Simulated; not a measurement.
**NbPd3: single points about a listed cell**

Nothing is relaxed unless a step says so.

Program: an electronic-structure code. Level of theory: DFT PBE, scalar-relativistic, plane waves, PAW. These are calculated values, not measurements.

2 further runs of the same task are left out: 1 that didn't finish, 1 set aside as unsound or not needed.

### 1 Starting point

The structure is tetragonal, space group I4/mmm (No. 139). The conventional cell has a = 3.870 Å, b = 3.870 Å, c = 7.960 Å, α = 90.00°, β = 90.00°, γ = 90.00°. Nb (site symmetry 4/mmm) is surrounded by 12 Pd at 2.74 to 2.78 Å. Around Pd (site symmetry -4m2) lie 8 Pd at 2.74 to 2.78 Å and 4 Nb at 2.78 Å. Pd (site symmetry 4/mmm) has 4 Nb at 2.74 Å and 8 Pd at 2.78 Å as nearest neighbours.

Structure file:

```cif
data_structure
_symmetry_space_group_name_H-M 'I4/mmm'
_symmetry_Int_Tables_number 139
_cell_length_a 3.8700
_cell_length_b 3.8700
_cell_length_c 7.9600
_cell_angle_alpha 90.000
_cell_angle_beta 90.000
_cell_angle_gamma 90.000
_cell_volume 119.22
loop_
_atom_site_label
_atom_site_type_symbol
_atom_site_symmetry_multiplicity
_atom_site_Wyckoff_symbol
_atom_site_fract_x
_atom_site_fract_y
_atom_site_fract_z
_atom_site_occupancy
Nb1 Nb 2 a 0.00000 0.00000 0.00000 1
Pd1 Pd 4 d 0.00000 0.50000 0.25000 1
Pd2 Pd 2 b 0.50000 0.50000 0.00000 1
```

The structure comes from the Crystallography Open Database.

### 2 A change within a subgroup

What differs from the listed cell: strain xx, yy, zz, yz, xz, xy = +3.6, -0.2, +2.0, +1.5, +1.0, -0.5 %; atoms moved by 0.06 Å root mean square, at most 0.08 Å.

File input.yaml:

```yaml
crystal:
  lattice:
    - [-1.9729916, 2.00220035, 4.06857025]
    - [2.0550592, -1.87913875, 4.04863975]
    - [1.9525967, 1.85874385, -4.00874005]
  atoms:
    - { symbol: Nb, position: [0.0, 0.0, 0.0] }
    - { symbol: Pd, position: [0.7534626476, 0.2271036502, 0.4886178762] }
    - { symbol: Pd, position: [0.2465373524, 0.7728963498, 0.5113821238] }
    - { symbol: Pd, position: [0.5, 0.5, 0.0] }
basis:
  ecutwfc: 420
kpoints:
  mp_grid: { grid: [10, 10, 14] }
hamiltonian:
  xc: pbe
scf:
  occupations: { method: gaussian, width: 0.1 }
output:
  forces: true
  stress: true
  eigenvalues: true
  populations: true
```

Command:

```
$ dft run input.yaml --threads 1 --pin off --max-ram 1331MiB --backend cpu --events-out ev --progress --plain --runs-dir out
```

Log, shortened:

```text
Warning: RAYON_NUM_THREADS=1 ignored (pool sized by the plan → 1); use --threads N
[...]
Pseudopotentials: kind: paw
Pseudopotential: Nb, paw, valence charge 13, recommended cutoff 420 eV (normal), Nb.paw
Pseudopotential: Pd, paw, valence charge 18, recommended cutoff 420 eV (normal), Pd.paw
Functional definition: PBE
[...]
Crystal: 4 atoms, lattice volume = 62.777 Å³
Basis set: ecut = 420 eV, 1235 PW (Γ), exchange–correlation on 72×72×72 points (8 copies of the dense FFT grid, shifted against one another)
Bands: 41, of which v1, the nominal top of the filled ones, is band 34 counted from 1 (33 counted from 0)
Symmetry: 2 space group operations
Space group: P-1 (ITA 2), of the structure as read, at distance tolerance 4.0e-5 Å
k-points: 704 of 1400
[...]
SCF iter   1: F=—  HF=-25472.443490 eV  |F-HF|=—  |Δ(HF+E_count)|=         —  Δρ=3.43e-3  dr2=6.50e-3  ethr=1.77e-3  ⟨swp⟩=5.4  Hψ=107695  notcnv=0
[...]
SCF iter   6: F=-25472.443799 eV  HF=-25472.443799 eV  |F-HF|=1.70e-8  |Δ(HF+E_count)|=   6.02e-8  Δρ=6.81e-6  dr2=2.73e-8  ethr=1.49e-10  ⟨swp⟩=7.2  Hψ=103362  notcnv=0
[...]
SCF converged after 6 iterations
Free energy (F): -25472.443799 eV
[...]
E sigma→0 (E₀):  -25472.438431 eV
Entropy (-TS):   -0.010736 eV (-2.684 meV/atom)
Fermi energy:    19.696564 eV
[...]
--- Forces (eV/Å), atoms counted from 1 ---
  atom   1  Nb     0.00000000     0.00000000     0.00000000
  atom   2  Pd     1.13106642    -0.39580649     0.16341046
  atom   3  Pd    -1.13106642     0.39580649    -0.16341046
  atom   4  Pd     0.00000000     0.00000000     0.00000000
[...]
--- Stress (GPa, compression-positive) ---
       -1.038740       0.291864      -1.208405
        0.291864       2.060830      -3.233475
       -1.208405      -3.233475      -0.410167
  P = ⅓ Tr σ = 0.2040 GPa (2.040 kbar)
--- Band table (eV; the first three rows and the last of 704) ---
[...]
--- Löwdin populations: 4 sites ---
  site symbol       q [e]
     0     Nb     13.9226
     1     Pd     17.2505
     2     Pd     17.2505
     3     Pd     17.2658
  spilling = 0.019560 (of n_electrons = 67.000000)
```

Wall time 38 s (1 thread of an x86-64 CPU, shared host); peak memory 1.3 GiB.

Per atom:

| atom | Löwdin electrons |
| --- | --- |
| Nb1 | 13.92 |
| Pd2 | 17.25 |
| Pd3 | 17.25 |
| Pd4 | 17.27 |

The Löwdin counts miss 1.31 of the 67 electrons, which the atomic orbitals do not span, so they are no charges.

### 3 A change within the space group

Against the listed cell: strain xx, yy, zz, yz, xz, xy = +4.8, +4.8, +1.8, +0.0, +0.0, +0.0 %.

File input.yaml:

```yaml
crystal:
  lattice:
    - [-2.02875075, 2.02875075, 4.053431]
    - [2.02875075, -2.02875075, 4.053431]
    - [2.02875075, 2.02875075, -4.053431]
  atoms:
    - { symbol: Nb, position: [0.0, 0.0, 0.0] }
    - { symbol: Pd, position: [0.75, 0.25, 0.5] }
    - { symbol: Pd, position: [0.25, 0.75, 0.5] }
    - { symbol: Pd, position: [0.5, 0.5, 0.0] }
basis:
  ecutwfc: 420
kpoints:
  mp_grid: { grid: [16, 16, 16] }
hamiltonian:
  xc: pbe
scf:
  occupations: { method: gaussian, width: 0.1 }
output:
  forces: true
  stress: true
  eigenvalues: true
  populations: true
```

Command:

```
$ dft run input.yaml --threads 1 --pin off --max-ram 1331MiB --backend cpu --events-out ev --progress --plain --runs-dir out
```

Log, shortened:

```text
Warning: RAYON_NUM_THREADS=1 ignored (pool sized by the plan → 1); use --threads N
[...]
Pseudopotentials: kind: paw
Pseudopotential: Nb, paw, valence charge 13, recommended cutoff 420 eV (normal), Nb.paw
Pseudopotential: Pd, paw, valence charge 18, recommended cutoff 420 eV (normal), Pd.paw
Functional definition: PBE
[...]
Crystal: 4 atoms, lattice volume = 66.733 Å³
Basis set: ecut = 420 eV, 1313 PW (Γ), exchange–correlation on 72×72×72 points (8 copies of the dense FFT grid, shifted against one another)
Bands: 41, of which v1, the nominal top of the filled ones, is band 34 counted from 1 (33 counted from 0)
Symmetry: 16 space group operations
Space group: I4/mmm (ITA 139), of the structure as read, at distance tolerance 4.1e-5 Å
k-points: 349 of 4096
[...]
SCF iter   1: F=—  HF=-25472.408841 eV  |F-HF|=—  |Δ(HF+E_count)|=         —  Δρ=3.54e-3  dr2=7.50e-3  ethr=1.77e-3  ⟨swp⟩=5.4  Hψ=52888  notcnv=0
[...]
SCF converged after 6 iterations
Free energy (F): -25472.409086 eV
[...]
E sigma→0 (E₀):  -25472.403399 eV
Entropy (-TS):   -0.011373 eV (-2.843 meV/atom)
Fermi energy:    18.237148 eV
[...]
--- Forces (eV/Å), atoms counted from 1 ---
  atom   1  Nb    -0.00000000     0.00000000     0.00000000
  atom   2  Pd     0.00000000     0.00000000     0.00000000
  atom   3  Pd     0.00000000     0.00000000     0.00000000
  atom   4  Pd    -0.00000000     0.00000000    -0.00000000
[...]
--- Stress (GPa, compression-positive) ---
      -12.185386      -0.000000       0.000000
       -0.000000     -12.185386       0.000000
        0.000000       0.000000      -9.185359
  P = ⅓ Tr σ = -11.1854 GPa (-111.854 kbar)
--- Band table (eV; the first three rows and the last of 349) ---
[...]
--- Löwdin populations: 4 sites ---
  site symbol       q [e]
     0     Nb     13.8688
     1     Pd     17.2554
     2     Pd     17.2554
     3     Pd     17.2852
  spilling = 0.019927 (of n_electrons = 67.000000)
```

Wall time 20 s (1 thread of an x86-64 CPU, shared host); peak memory 0.92 GiB.

By site:

| atom | Löwdin electrons |
| --- | --- |
| Nb1 | 13.87 |
| Pd2 | 17.26 |
| Pd3 | 17.26 |
| Pd4 | 17.29 |

The Löwdin counts miss 1.34 of the 67 electrons, which the atomic orbitals do not span, so they are no charges.

### 4 Results

```
step                             case  energy (meV/atom)  pressure (GPa)  largest force (eV/Å)  gap on the mesh (eV)
   2       a change within a subgroup               +0.0             0.2                  1.21                  0.00
   3  a change within the space group              +8.8*           -11.2                  0.00                  0.00
```

Energies are counted from step 2, with the smearing taken to zero; a star marks another k mesh, which can shift energies by itself, so starred rows don't rank against the others. A gap of 0.00 means none on the mesh at this level.

**Reading.** Among the distorted cells of the listed formula and level the largest force, 1.21 eV/Å, comes in step 2, shared by 2 atoms. The distorted cells of the listed formula and level show no gap on the mesh.
